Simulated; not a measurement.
# Te2Mo (P-6m2): convergence test of the k-point mesh

How fine a k-point mesh does Te2Mo (P-6m2) need? The task is a convergence test of the k-point mesh, for Te2Mo (P-6m2).

Computed with an electronic-structure code through its Python package. Level of theory: DFT LDA, plane waves, PAW.

## 1. The system

The structure is hexagonal, space group P-6m2 (No. 187). The conventional cell has a = 3.560 Å, b = 3.560 Å, c = 17.524 Å, α = 90.00°, β = 90.00°, γ = 120.00°. Te (site symmetry 3m) has 3 Mo at 2.73 Å as nearest neighbours. Mo (site symmetry -6m2) is surrounded by 6 Te at 2.73 Å.

No structure file is read: the coordinates are typed or built in the script.

## 2. The code

File te2mo.py:

```python
"""Convergence of Te2Mo with the k-point mesh."""

import csv

import dft as az


def main() -> None:
    structure = (
        az.Lattice.of((3.56023, 0.0, 0.0), (-1.78012, 3.08325, 0.0), (0.0, 0.0, 17.52406))
        .atom("Te", (1 / 3, 2 / 3, 0.89786))
        .atom("Te", (1 / 3, 2 / 3, 0.10214))
        .atom("Mo", (0.0, 0.0, 0.0))
    )

    model = (
        structure.calculation()
        .occupations("fermi_dirac", width=0.05)
        .functional("lda")
        .forces()
        .stress()
    )

    rows = []
    for value in [(3, 3, 1), (5, 5, 1), (6, 6, 1), (7, 7, 2), (9, 9, 2)]:
        report = model.kpoints(mesh=value).run(threads=1, backend="cpu").report
        rows.append((value, report["free_energy_ev"] / len(report["lattice"]["sites"]), report["n_iterations"], sum(report["stress_gpa"][i][i] for i in range(3)) / 3, max(abs(f) for row in report["forces_ev_ang"] for f in row), report["n_kpoints"]))

    with open("kconv.csv", "w", newline="") as handle:
        writer = csv.writer(handle)
        writer.writerow(["mesh", "F/atom (eV)", "iterations", "P (GPa)", "max component (eV/A)", "k-points"])
        writer.writerows([round(v, 5) if isinstance(v, float) else v for v in row] for row in rows)

    # the last row is the reference
    for row in rows[:-1]:
        shift = 1000 * (row[1] - rows[-1][1])
        print(f"{row[0]}: {shift:+.2f} meV/atom" + ("  (within 5 meV)" if abs(shift) < 5 else ""))


if __name__ == "__main__":
    main()
```

## 3. The input behind the calls

The package turns the script's settings into the engine's input (first run):

```yaml
crystal:
  lattice:
    - [3.56023, 0.0, 0.0]
    - [-1.78012, 3.08325, 0.0]
    - [0.0, 0.0, 17.52406]
  atoms:
    - { symbol: Te, position: [0.3333333333333333, 0.6666666666666666, 0.89786] }
    - { symbol: Te, position: [0.3333333333333333, 0.6666666666666666, 0.10214] }
    - { symbol: Mo, position: [0.0, 0.0, 0.0] }
kpoints:
  mp_grid:
    grid: [3, 3, 1]
hamiltonian:
  xc: lda
scf:
  occupations:
    method: fermi_dirac
    width: 0.05
output:
  forces: true
  stress: true
```

## 4. Running it

The run is started by

```bash
python te2mo.py
```

The program printed:

```text
DeckWarning: basis.ecutwfc = 420 eV, auto-derived from the records' recommended cutoffs: set by Te (normal level)
(3, 3, 1): -41.80 meV/atom
(5, 5, 1): +1.70 meV/atom  (within 5 meV)
(6, 6, 1): +0.66 meV/atom  (within 5 meV)
(7, 7, 2): +0.15 meV/atom  (within 5 meV)
```

(Warnings from the package without file and line.)

Wall time 22 s (1 thread of Arm Neoverse V1, shared host); peak memory 0.46 GiB.

kconv.csv, as written:

```csv
mesh,F/atom (eV),iterations,P (GPa),max component (eV/A),k-points
"(3, 3, 1)",-6166.01024,7,-2.02663,0.59601,3
"(5, 5, 1)",-6165.96674,8,-1.76512,0.42539,5
"(6, 6, 1)",-6165.96777,8,-1.78628,0.41609,7
"(7, 7, 2)",-6165.96829,8,-1.78736,0.4218,16
"(9, 9, 2)",-6165.96843,8,-1.78857,0.42112,24
```

## 5. Inputs of later runs

The engine's inputs for some of the other runs:

Run 2, against run 1:

```diff
@@ -12 +12 @@
-    grid: [3, 3, 1]
+    grid: [5, 5, 1]
```

Run 3, against run 1:

```diff
@@ -12 +12 @@
-    grid: [3, 3, 1]
+    grid: [6, 6, 1]
```

Run 5, against run 1:

```diff
@@ -12 +12 @@
-    grid: [3, 3, 1]
+    grid: [9, 9, 2]
```

## 6. The engine's runs

One row for each of the 5 runs:

| run | k mesh | energy from run 5 (meV/atom) | pressure (GPa) | SCF cycles | CPU time (s) |
| --- | --- | --- | --- | --- | --- |
| 1 | [3, 3, 1] | -41.80 | -2.03 | 7 | 1.4 |
| 2 | [5, 5, 1] | 1.70 | -1.77 | 8 | 2.1 |
| 3 | [6, 6, 1] | 0.66 | -1.79 | 8 | 2.6 |
| 4 | [7, 7, 2] | 0.15 | -1.79 | 8 | 5.8 |
| 5 | [9, 9, 2] | 0.00 | -1.79 | 8 | 8.6 |

## 7. What came out

```
                              quantity           value
                         runs compared               5
       last run but one, from the last  +0.15 meV/atom
within 5 meV/atom of the last run from       [5, 5, 1]
```

**Reading.** From 5×5×1 on it stays within 5 meV an atom of the value at 9×9×2; the first row (3×3×1) is off by 41.8 meV and the last but one by 0.15 meV. It goes up and down, since the sum over k-points isn't variational. The pressure moves from -2.03 to -1.79 GPa. Notes:
- The cell holds layers, chains or clusters in vacuum, no bulk phase; its stress is averaged over the vacuum too and scales with the cell's height.
- Pressure is positive in compression.
- Points of the mesh across the vacuum add cost only.
- This cell is a computed structure, which may not be the phase found in nature.
- Shifts are counted from the finest mesh, which is itself no proven limit.
